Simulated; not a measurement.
# CsHgBr3: one atom moved over a plane

This session takes CsHgBr3 and sets out to map the energy of atom 2 (Hg) over a plane.

Computed with an electronic-structure code (DFT r2SCAN, scalar-relativistic, plane waves, PAW, unless a step's input says otherwise).

1 further run of the same task is left out (set aside as unsound or not needed). Runs told in other sessions of the task aren't counted.

## (1) The system as given

The structure is cubic, space group Pm-3m (No. 221). Conventional cell: a = 5.770 Å, b = 5.770 Å, c = 5.770 Å, α = 90.00°, β = 90.00°, γ = 90.00°. Cs (site symmetry m-3m) is surrounded by 12 Br at 4.08 Å. Hg (site symmetry m-3m) has 6 Br at 2.88 Å in its first shell of neighbours. Br (site symmetry 4/mmm) is surrounded by 2 Hg at 2.88 Å and 4 Cs at 4.08 Å.

Coordinates:

```cif
data_structure
_symmetry_space_group_name_H-M 'P 1'
_symmetry_Int_Tables_number 1
_cell_length_a 5.7700
_cell_length_b 5.7700
_cell_length_c 5.7700
_cell_angle_alpha 90.000
_cell_angle_beta 90.000
_cell_angle_gamma 90.000
_cell_volume 192.10
loop_
_atom_site_label
_atom_site_type_symbol
_atom_site_fract_x
_atom_site_fract_y
_atom_site_fract_z
_atom_site_occupancy
Cs1 Cs 0.00000 0.00000 0.00000 1
Hg1 Hg 0.50000 0.50000 0.50000 1
Br1 Br 0.00000 0.50000 0.50000 1
Br2 Br 0.50000 0.00000 0.50000 1
Br3 Br 0.50000 0.50000 0.00000 1
```

No relaxation comes first: the listed cell is the starting point.

## (2) The reference cell

The reference gives a free energy of -27898.0599 eV, pressure -1.98 GPa, largest force 0.000 eV/Å and gap on the mesh none (metal). It was computed beforehand with the settings of the runs below.

## (3) Setting up one atom moved over a plane

Atom 2 (Hg) is moved by p along (0.000, 1.000, 0.000) and q along (0.000, 0.000, 1.000) (Å), all else fixed; its images in the other cells move with it. Points alike by symmetry are run once.

## (4) Point p = -0.600, q = -0.600

input.yaml reads:

```yaml
crystal:
  lattice:
    - [5.77, 0.0, 0.0]
    - [0.0, 5.77, 0.0]
    - [0.0, 0.0, 5.77]
  atoms:
    - { symbol: Cs, position: [0.0, 0.0, 0.0] }
    - { symbol: Hg, position: [0.5, 0.3960138648, 0.3960138648] }
    - { symbol: Br, position: [0.0, 0.5, 0.5] }
    - { symbol: Br, position: [0.5, 0.0, 0.5] }
    - { symbol: Br, position: [0.5, 0.5, 0.0] }
basis:
  ecutwfc: 500
kpoints:
  mp_grid: { grid: [8, 8, 8] }
hamiltonian:
  xc: r2scan
scf:
  occupations: { method: gaussian, width: 0.15 }
output:
  forces: true
  stress: true
  eigenvalues: true
```

Launch:

```
dft run input.yaml --threads 1 --pin off --max-ram 2560MiB --backend cpu --events-out ev --progress --plain --runs-dir out
```

What it wrote:

```text
Warning: RAYON_NUM_THREADS=1 ignored (pool sized by the plan → 1); use --threads N
Engine: dft, aarch64-unknown-linux-gnu
Pseudopotentials: kind: paw
Pseudopotential: Cs, paw, valence charge 9, recommended cutoff 500 eV (meta_gga), Cs.paw
Pseudopotential: Hg, paw, valence charge 20, recommended cutoff 500 eV (meta_gga), Hg.paw
Pseudopotential: Br, paw, valence charge 7, recommended cutoff 500 eV (meta_gga), Br.paw
Functional definition: r2SCAN
  parameter k0 = 0.174
  parameter k1 = 0.065
  parameter a1 = 4.9479
  exchange = r2scan_x(k0 = k0, k1 = k1, a1 = a1)
  correlation = r2scan_c
Crystal: 5 atoms, lattice volume = 192.100 Å³
Basis set: ecut = 500 eV, 4945 PW (Γ), exchange–correlation on 180×180×180 points (64 copies of the dense FFT grid, shifted against one another)
Bands: 30, of which v1, the nominal top of the filled ones, is band 25 counted from 1 (24 counted from 0)
Symmetry: 4 space group operations
Space group: Amm2 (ITA 38), of the structure as read, at distance tolerance 5.8e-5 Å
k-points: 105 of 512 (time reversal used)
Non-local potential: Cs, projectors of the file, l = 0: 3, l = 1: 2, l = 2: 2, l = 3: 2
Non-local potential: Hg, projectors of the file, l = 0: 3, l = 1: 2, l = 2: 2, l = 3: 1
Non-local potential: Br, projectors of the file, l = 0: 2, l = 1: 2, l = 2: 2
PAW form: soft (Blöchl's): semilocal exchange-correlation on the pseudo side does not see the compensation charge
PAW frozen core: Cs, regenerated for the run's functional (the file was generated under x = pbe(κ = 0.804, μ = 0.2195149727645171), c = pbe(β = 0.06672455060314922))
PAW frozen core: Hg, regenerated for the run's functional (the file was generated under x = pbe(κ = 0.804, μ = 0.2195149727645171), c = pbe(β = 0.06672455060314922))
PAW frozen core: Br, regenerated for the run's functional (the file was generated under x = pbe(κ = 0.804, μ = 0.2195149727645171), c = pbe(β = 0.06672455060314922))
PAW one-centre angular grid: Cs, 302 points (default); XC on 160 Gauss nodes
PAW one-centre angular grid: Hg, 590 points (default); XC on 160 Gauss nodes
PAW one-centre angular grid: Br, 302 points (default); XC on 160 Gauss nodes
Initial density: superposition of atomic densities (neutral atoms: chi_scale 0, normalization atom), corrected by the library's trained network
Initial wavefunctions: pseudopotential atomic-orbital guess
Functional: x = r2scan, c = r2scan; τ floored in thin density (d = 2e-4 eV/Å³)
SCF iter   1: F=—  HF=-27897.500882 eV  |F-HF|=—  |Δ(HF+E_count)|=         —  Δρ=4.58e-3  dr2=3.35e-2  dr2_τ=3.97e-2  ethr=1.77e-3  ⟨swp⟩=7.6  Hψ=15887  notcnv=0
preconditioner: auto → Resta (q_TF=auto, 2.180 Å⁻¹)  ε∞=3.2  [insulator: Δε(μ)=1.185 eV  Ē_g=11.448 eV  σ=0.150 eV  W_gap=1.00  n_scr=32 (ndim 8)  ℏωp=16.9 eV  f_vac=0.063  D(μ)=0.00/eV (n_scr^D=0)  ε∞_Penn≈3.2]
SCF iter   2: F=—  HF=-27897.522152 eV  |F-HF|=—  |Δ(HF+E_count)|=   2.13e-2  Δρ=2.06e-3  dr2=5.41e-3  dr2_τ=1.02e-3  ethr=6.70e-5  ⟨swp⟩=2.0  Hψ=6525  notcnv=0  defer=104
SCF iter   3: F=—  HF=-27897.522243 eV  |F-HF|=—  |Δ(HF+E_count)|=   9.16e-5  Δρ=5.20e-4  dr2=5.02e-4  dr2_τ=2.73e-5  ethr=1.08e-5  ⟨swp⟩=3.0  Hψ=6378  notcnv=0  defer=104
SCF iter   4: F=—  HF=-27897.522275 eV  |F-HF|=—  |Δ(HF+E_count)|=   3.17e-5  Δρ=1.11e-4  dr2=2.29e-5  dr2_τ=3.19e-6  ethr=1.00e-6  ⟨swp⟩=2.0  Hψ=4830  notcnv=0  defer=104
SCF iter   5: F=—  HF=-27897.522218 eV  |F-HF|=—  |Δ(HF+E_count)|=   5.72e-5  Δρ=3.09e-5  dr2=3.05e-6  dr2_τ=4.79e-7  ethr=4.57e-8  ⟨swp⟩=2.0  Hψ=5224  notcnv=0  defer=104
SCF iter   6: F=—  HF=-27897.522219 eV  |F-HF|=—  |Δ(HF+E_count)|=   1.42e-6  Δρ=7.73e-6  dr2=1.54e-7  dr2_τ=1.29e-8  ethr=6.10e-9  ⟨swp⟩=2.0  Hψ=4834  notcnv=0  defer=104
SCF iter   7: F=-27897.522219 eV  HF=-27897.522219 eV  |F-HF|=1.34e-9  |Δ(HF+E_count)|=   1.07e-7  Δρ=1.96e-6  dr2=1.27e-8  dr2_τ=7.96e-10  ethr=2.00e-10  ⟨swp⟩=11.4  Hψ=15520  notcnv=0
SCF 1 converged in 7 iterations: F = -27897.522219 eV  dr2 = 1.27e-8
SCF converged after 7 iterations
Free energy (F): -27897.522219 eV
Harris-Foulkes:  -27897.522219 eV  (|F-HF|=1.34e-9)
Internal energy: -27897.522219 eV  (E = F + TS)
E sigma→0 (E₀):  -27897.522219 eV
Fermi energy:    3.184564 eV
--- Per-component energies (eV) ---
  E_band       = -739.654447
  E_kinetic    = 1148.632551
  E_local      = -5540.266458  (includes V_loc(G=0)·N_el)
  E_nonlocal   = 315.077255
  E_hartree    = 2287.743569
  E_xc         = -1122.600815
  E_vxc        = -770.791029  (∫ρ·V_xc dr)
  E_paw        = -21875.933556  (= ΣΔE_a)
  E_vpaw       = -512.137584  (= ΣTr[D̂ρ^β])
  E_aug_tail   = 0.000378  (compensation charges beyond the density's cutoff)
  E_vtau       = 44.337232  (kinetic-family band-sum trace: ∫τ·v_τ [+ j·A + Jᵃ·Aᵃ] dr)
  E_ewald      = -3109.601514
  E_core_change = -0.573630  (= ΣΔE_core)
  E_smearing   = -0.000000  (= −TS)
  E_closure    = -0.000000  (closes the sum)
  Σ components = -27897.522219   (vs F -27897.522219, Δ=0.00e0)
--- Forces (eV/Å), atoms counted from 1 ---
  atom   1  Cs     0.00000000    -0.06280957    -0.06280957
  atom   2  Hg     0.00000000     1.36397239     1.36397239
  atom   3  Br     0.00000000     0.03357639     0.03357639
  atom   4  Br     0.00000000    -2.26408378     0.92930923
  atom   5  Br    -0.00000000     0.92930923    -2.26408378
  max |Σ_I F_I| component: 3.53e-5 eV/Å
--- Stress (GPa, compression-positive) ---
       -1.383445       0.000000       0.000000
        0.000000       3.947092      -2.687332
        0.000000      -2.687332       3.947092
  P = ⅓ Tr σ = 2.1702 GPa (21.702 kbar)
--- Band table (eV; the first three rows and the last of 105) ---
  k-point 0: bands = ["-113.3118", "-61.2874", "-61.2037", "-61.1101", "-18.0298", "-11.9666", "-11.6346", "-10.5586", "-4.5189", "-4.4872", "-4.4567", "-3.8227", "-3.6554", "-3.3892", "-3.2159", "-3.1488", "-0.9980", "-0.0518", "0.2643", "1.5994", "1.7344", "1.7383", "2.1725", "2.2289", "2.2563", "3.7512", "7.5978", "8.3712", "8.4843", "9.1192"]
  k-point 1: bands = ["-113.3118", "-61.2874", "-61.2037", "-61.1101", "-18.0296", "-11.9540", "-11.6420", "-10.5605", "-4.5170", "-4.4855", "-4.4545", "-3.8427", "-3.6730", "-3.3912", "-3.2178", "-3.1592", "-1.0104", "-0.0049", "0.2896", "1.5829", "1.6400", "1.7356", "2.1277", "2.1450", "2.2555", "4.0069", "7.7556", "8.5022", "8.6014", "9.2084"]
  k-point 2: bands = ["-113.3118", "-61.2874", "-61.2037", "-61.1101", "-18.0290", "-11.9201", "-11.6629", "-10.5649", "-4.5125", "-4.4815", "-4.4488", "-3.9011", "-3.7079", "-3.3960", "-3.2223", "-3.1803", "-1.0378", "0.1272", "0.3539", "1.4913", "1.5412", "1.6317", "1.9708", "2.0779", "2.2215", "4.6141", "8.1728", "8.8607", "8.9287", "9.4302"]
  k-point 104: bands = ["-113.3118", "-61.2874", "-61.2037", "-61.1101", "-18.0256", "-11.8062", "-11.6987", "-10.5406", "-4.5837", "-4.5376", "-4.5124", "-3.9915", "-3.9714", "-3.4223", "-3.3349", "-3.1709", "-2.2250", "0.6781", "0.8867", "1.2437", "1.5328", "2.1518", "2.2792", "2.3286", "2.6068", "7.2801", "8.1067", "8.6871", "8.8674", "9.2506"]
```

It took 1.8 min on 1 thread of Arm Neoverse V2, shared host; peak memory 1 GiB.

## (5) Point p = -0.600, q = 0.000

input.yaml, as its differences from that of step 4:

```diff
@@ -7,3 +7,3 @@
     - { symbol: Cs, position: [0.0, 0.0, 0.0] }
-    - { symbol: Hg, position: [0.5, 0.3960138648, 0.3960138648] }
+    - { symbol: Hg, position: [0.5, 0.3960138648, 0.5] }
     - { symbol: Br, position: [0.0, 0.5, 0.5] }
```

Launch:

```
dft run input.yaml --threads 1 --pin off --max-ram 2560MiB --backend cpu --events-out ev --progress --plain --runs-dir out
```

What it wrote:

```text
Warning: RAYON_NUM_THREADS=1 ignored (pool sized by the plan → 1); use --threads N
Engine: dft, aarch64-unknown-linux-gnu
Pseudopotentials: kind: paw
Pseudopotential: Cs, paw, valence charge 9, recommended cutoff 500 eV (meta_gga), Cs.paw
Pseudopotential: Hg, paw, valence charge 20, recommended cutoff 500 eV (meta_gga), Hg.paw
Pseudopotential: Br, paw, valence charge 7, recommended cutoff 500 eV (meta_gga), Br.paw
Functional definition: r2SCAN
  parameter k0 = 0.174
  parameter k1 = 0.065
  parameter a1 = 4.9479
  exchange = r2scan_x(k0 = k0, k1 = k1, a1 = a1)
  correlation = r2scan_c
Crystal: 5 atoms, lattice volume = 192.100 Å³
Basis set: ecut = 500 eV, 4945 PW (Γ), exchange–correlation on 180×180×180 points (64 copies of the dense FFT grid, shifted against one another)
Bands: 30, of which v1, the nominal top of the filled ones, is band 25 counted from 1 (24 counted from 0)
Symmetry: 8 space group operations
Space group: P4mm (ITA 99), of the structure as read, at distance tolerance 5.8e-5 Å
k-points: 75 of 512 (time reversal used)
Non-local potential: Cs, projectors of the file, l = 0: 3, l = 1: 2, l = 2: 2, l = 3: 2
Non-local potential: Hg, projectors of the file, l = 0: 3, l = 1: 2, l = 2: 2, l = 3: 1
Non-local potential: Br, projectors of the file, l = 0: 2, l = 1: 2, l = 2: 2
PAW form: soft (Blöchl's): semilocal exchange-correlation on the pseudo side does not see the compensation charge
PAW frozen core: Cs, regenerated for the run's functional (the file was generated under x = pbe(κ = 0.804, μ = 0.2195149727645171), c = pbe(β = 0.06672455060314922))
PAW frozen core: Hg, regenerated for the run's functional (the file was generated under x = pbe(κ = 0.804, μ = 0.2195149727645171), c = pbe(β = 0.06672455060314922))
PAW frozen core: Br, regenerated for the run's functional (the file was generated under x = pbe(κ = 0.804, μ = 0.2195149727645171), c = pbe(β = 0.06672455060314922))
PAW one-centre angular grid: Cs, 302 points (default); XC on 160 Gauss nodes
PAW one-centre angular grid: Hg, 590 points (default); XC on 160 Gauss nodes
PAW one-centre angular grid: Br, 302 points (default); XC on 160 Gauss nodes
Initial density: superposition of atomic densities (neutral atoms: chi_scale 0, normalization atom), corrected by the library's trained network
Initial wavefunctions: pseudopotential atomic-orbital guess
Functional: x = r2scan, c = r2scan; τ floored in thin density (d = 2e-4 eV/Å³)
SCF iter   1: F=—  HF=-27897.469578 eV  |F-HF|=—  |Δ(HF+E_count)|=         —  Δρ=4.89e-3  dr2=4.12e-2  dr2_τ=4.20e-2  ethr=1.77e-3  ⟨swp⟩=7.8  Hψ=11615  notcnv=0
preconditioner: auto → Resta (q_TF=auto, 2.180 Å⁻¹)  ε∞=3.2  [insulator: Δε(μ)=0.331 eV  Ē_g=11.352 eV  σ=0.150 eV  W_gap=0.82  n_scr=32 (ndim 8)  ℏωp=16.9 eV  f_vac=0.062  D(μ)=0.02/eV (n_scr^D=0)  ε∞_Penn≈3.2]
SCF iter   2: F=—  HF=-27897.487200 eV  |F-HF|=—  |Δ(HF+E_count)|=   1.76e-2  Δρ=2.22e-3  dr2=6.65e-3  dr2_τ=1.16e-3  ethr=8.24e-5  ⟨swp⟩=2.0  Hψ=4395  notcnv=0  defer=70
SCF iter   3: F=—  HF=-27897.487345 eV  |F-HF|=—  |Δ(HF+E_count)|=   1.45e-4  Δρ=5.77e-4  dr2=6.87e-4  dr2_τ=4.40e-5  ethr=1.33e-5  ⟨swp⟩=2.7  Hψ=3958  notcnv=0  defer=70
SCF iter   4: F=—  HF=-27897.487376 eV  |F-HF|=—  |Δ(HF+E_count)|=   3.06e-5  Δρ=1.34e-4  dr2=3.39e-5  dr2_τ=4.59e-6  ethr=1.37e-6  ⟨swp⟩=2.2  Hψ=3377  notcnv=0  defer=70
SCF iter   5: F=—  HF=-27897.487339 eV  |F-HF|=—  |Δ(HF+E_count)|=   3.67e-5  Δρ=3.77e-5  dr2=3.69e-6  dr2_τ=6.19e-7  ethr=6.79e-8  ⟨swp⟩=2.7  Hψ=4671  notcnv=0  defer=70
SCF iter   6: F=—  HF=-27897.487341 eV  |F-HF|=—  |Δ(HF+E_count)|=   1.85e-6  Δρ=9.12e-6  dr2=2.29e-7  dr2_τ=1.91e-8  ethr=7.38e-9  ⟨swp⟩=2.1  Hψ=3424  notcnv=0  defer=70
SCF iter   7: F=-27897.487341 eV  HF=-27897.487341 eV  |F-HF|=8.88e-10  |Δ(HF+E_count)|=   1.19e-7  Δρ=2.31e-6  dr2=1.92e-8  dr2_τ=1.19e-9  ethr=2.00e-10  ⟨swp⟩=11.1  Hψ=11218  notcnv=0
SCF 1 converged in 7 iterations: F = -27897.487341 eV  dr2 = 1.92e-8
SCF converged after 7 iterations
Free energy (F): -27897.487341 eV
Harris-Foulkes:  -27897.487341 eV  (|F-HF|=8.88e-10)
Internal energy: -27897.486881 eV  (E = F + TS)
E sigma→0 (E₀):  -27897.487111 eV
Entropy (-TS):   -0.000460 eV (-0.092 meV/atom)
Fermi energy:    2.766802 eV
--- Per-component energies (eV) ---
  E_band       = -738.765343
  E_kinetic    = 1146.453847
  E_local      = -5490.361988  (includes V_loc(G=0)·N_el)
  E_nonlocal   = 315.468103
  E_hartree    = 2263.469720
  E_xc         = -1121.465760
  E_vxc        = -769.017170  (∫ρ·V_xc dr)
  E_paw        = -21876.128397  (= ΣΔE_a)
  E_vpaw       = -512.391770  (= ΣTr[D̂ρ^β])
  E_aug_tail   = 0.000384  (compensation charges beyond the density's cutoff)
  E_vtau       = 44.135491  (kinetic-family band-sum trace: ∫τ·v_τ [+ j·A + Jᵃ·Aᵃ] dr)
  E_ewald      = -3134.349160
  E_core_change = -0.573630  (= ΣΔE_core)
  E_smearing   = -0.000460  (= −TS)
  E_closure    = 0.000000  (closes the sum)
  Σ components = -27897.487341   (vs F -27897.487341, Δ=0.00e0)
--- Forces (eV/Å), atoms counted from 1 ---
  atom   1  Cs    -0.00000000    -0.04987652     0.00000000
  atom   2  Hg    -0.00000000     3.71592428     0.00000000
  atom   3  Br    -0.00000000     0.08451352     0.00000000
  atom   4  Br     0.00000000    -3.83512039     0.00000000
  atom   5  Br     0.00000000     0.08451352     0.00000000
  max |Σ_I F_I| component: 4.56e-5 eV/Å
--- Stress (GPa, compression-positive) ---
       -1.808721      -0.000000       0.000000
       -0.000000       6.169518       0.000000
        0.000000       0.000000      -1.808721
  P = ⅓ Tr σ = 0.8507 GPa (8.507 kbar)
--- Band table (eV; the first three rows and the last of 75) ---
  k-point 0: bands = ["-113.3524", "-61.3712", "-61.1791", "-61.1791", "-17.9826", "-12.2039", "-10.9798", "-10.7543", "-4.4517", "-4.4517", "-4.4086", "-3.7574", "-3.5213", "-3.5213", "-3.0843", "-2.9858", "-0.7253", "0.0789", "0.0789", "1.6237", "1.6237", "1.8836", "2.0653", "2.0832", "2.0832", "2.8219", "7.6742", "8.4048", "8.5619", "9.4386"]
  k-point 1: bands = ["-113.3524", "-61.3712", "-61.1791", "-61.1791", "-17.9824", "-12.2028", "-10.9691", "-10.7603", "-4.4502", "-4.4492", "-4.4065", "-3.7640", "-3.5220", "-3.5208", "-3.0874", "-3.0296", "-0.8094", "0.0881", "0.1724", "1.5149", "1.6277", "1.8351", "1.8818", "2.0565", "2.1385", "3.2130", "7.8380", "8.5189", "8.6876", "9.4885"]
  k-point 2: bands = ["-113.3524", "-61.3712", "-61.1791", "-61.1791", "-17.9818", "-12.2002", "-10.9400", "-10.7780", "-4.4466", "-4.4431", "-4.4015", "-3.7822", "-3.5235", "-3.5173", "-3.1365", "-3.0951", "-0.9568", "0.1097", "0.3743", "1.2729", "1.6465", "1.7139", "1.8082", "1.9835", "2.0664", "4.0020", "8.2818", "8.8326", "9.0280", "9.6436"]
  k-point 74: bands = ["-113.3524", "-61.3712", "-61.1791", "-61.1791", "-17.9784", "-12.1241", "-10.8248", "-10.8248", "-4.5144", "-4.5144", "-4.4569", "-4.2676", "-3.5146", "-3.5146", "-3.4856", "-3.1300", "-2.4052", "0.9038", "0.9038", "1.2604", "2.0540", "2.0540", "2.2081", "2.4026", "2.5679", "7.3244", "8.0583", "8.0583", "8.7440", "9.2609"]
```

Run time: 78 s. Hardware: 1 thread of Arm Neoverse V2, shared host; peak memory 0.92 GiB.

## (6) p = -0.600, q = -0.300

input.yaml, as its differences from that of step 5:

```diff
@@ -7,3 +7,3 @@
     - { symbol: Cs, position: [0.0, 0.0, 0.0] }
-    - { symbol: Hg, position: [0.5, 0.3960138648, 0.5] }
+    - { symbol: Hg, position: [0.5, 0.3960138648, 0.4480069324] }
     - { symbol: Br, position: [0.0, 0.5, 0.5] }
```

Launch:

```
dft run input.yaml --threads 1 --pin off --max-ram 2560MiB --backend cpu --events-out ev --progress --plain --runs-dir out
```

What it wrote:

```text
[... 39 lines left out ...]
SCF 1 converged in 7 iterations: F = -27897.576994 eV  dr2 = 1.60e-8
SCF converged after 7 iterations
Free energy (F): -27897.576994 eV
Harris-Foulkes:  -27897.576994 eV  (|F-HF|=1.29e-9)
Internal energy: -27897.576970 eV  (E = F + TS)
E sigma→0 (E₀):  -27897.576982 eV
Entropy (-TS):   -0.000024 eV (-0.005 meV/atom)
Fermi energy:    2.865164 eV
--- Per-component energies (eV) ---
  E_band       = -738.338184
  E_kinetic    = 1146.873551
  E_local      = -5501.966038  (includes V_loc(G=0)·N_el)
  E_nonlocal   = 315.345986
  E_hartree    = 2269.460826
  E_xc         = -1121.719523
  E_vxc        = -769.429840  (∫ρ·V_xc dr)
  E_paw        = -21876.055781  (= ΣΔE_a)
  E_vpaw       = -512.280748  (= ΣTr[D̂ρ^β])
  E_aug_tail   = 0.000382  (compensation charges beyond the density's cutoff)
  E_vtau       = 44.189501  (kinetic-family band-sum trace: ∫τ·v_τ [+ j·A + Jᵃ·Aᵃ] dr)
  E_ewald      = -3128.942744
  E_core_change = -0.573630  (= ΣΔE_core)
  E_smearing   = -0.000024  (= −TS)
  E_closure    = 0.000000  (closes the sum)
  Σ components = -27897.576994   (vs F -27897.576994, Δ=0.00e0)
--- Forces (eV/Å), atoms counted from 1 ---
  atom   1  Cs     0.00000000    -0.05310993    -0.03218319
  atom   2  Hg     0.00000000     3.13906118    -0.41958197
  atom   3  Br     0.00000000     0.06982889     0.02645370
  atom   4  Br     0.00000000    -3.38180374     0.62220374
  atom   5  Br     0.00000000     0.22598093    -0.19691870
  max |Σ_I F_I| component: 4.27e-5 eV/Å
--- Stress (GPa, compression-positive) ---
       -1.686950       0.000000       0.000000
        0.000000       5.485687      -1.160841
        0.000000      -1.160841      -0.606118
  P = ⅓ Tr σ = 1.0642 GPa (10.642 kbar)
--- Band table (eV; the first three rows and the last of 170) ---
  k-point 0: bands = ["-113.3069", "-61.3051", "-61.1557", "-61.1286", "-17.9960", "-12.0993", "-11.1242", "-10.7456", "-4.4702", "-4.4594", "-4.4239", "-3.7104", "-3.5054", "-3.4332", "-3.0993", "-3.0234", "-0.8051", "0.0251", "0.1565", "1.6187", "1.6449", "1.8429", "2.0797", "2.0954", "2.1179", "3.1149", "7.6544", "8.3977", "8.5328", "9.3328"]
  k-point 1: bands = ["-113.3069", "-61.3051", "-61.1557", "-61.1286", "-17.9958", "-12.0974", "-11.1161", "-10.7504", "-4.4678", "-4.4577", "-4.4219", "-3.7169", "-3.5129", "-3.4338", "-3.1026", "-3.0622", "-0.8648", "0.1053", "0.1698", "1.5502", "1.6189", "1.8109", "1.9514", "2.0514", "2.1498", "3.4443", "7.8168", "8.5151", "8.6573", "9.4034"]
  k-point 2: bands = ["-113.3069", "-61.3051", "-61.1557", "-61.1286", "-17.9952", "-12.0929", "-11.0952", "-10.7633", "-4.4622", "-4.4533", "-4.4170", "-3.7356", "-3.5335", "-3.4351", "-3.1495", "-3.1108", "-0.9738", "0.2020", "0.2902", "1.3505", "1.6271", "1.7274", "1.8093", "1.9757", "2.1002", "4.1654", "8.2534", "8.8393", "8.9965", "9.5854"]
  k-point 169: bands = ["-113.3068", "-61.3051", "-61.1557", "-61.1286", "-17.9919", "-12.0183", "-11.0583", "-10.7426", "-4.5328", "-4.5177", "-4.4741", "-4.1518", "-3.6043", "-3.4361", "-3.3891", "-3.1184", "-2.3745", "0.8425", "0.9237", "1.2418", "1.8879", "2.1254", "2.2165", "2.3582", "2.5485", "7.2673", "8.0769", "8.3162", "8.7669", "9.2582"]
```

Wall time 2.9 min (1 thread of Arm Neoverse V2, shared host); peak memory 1.3 GiB.

(Continued in part 2 of 2.)
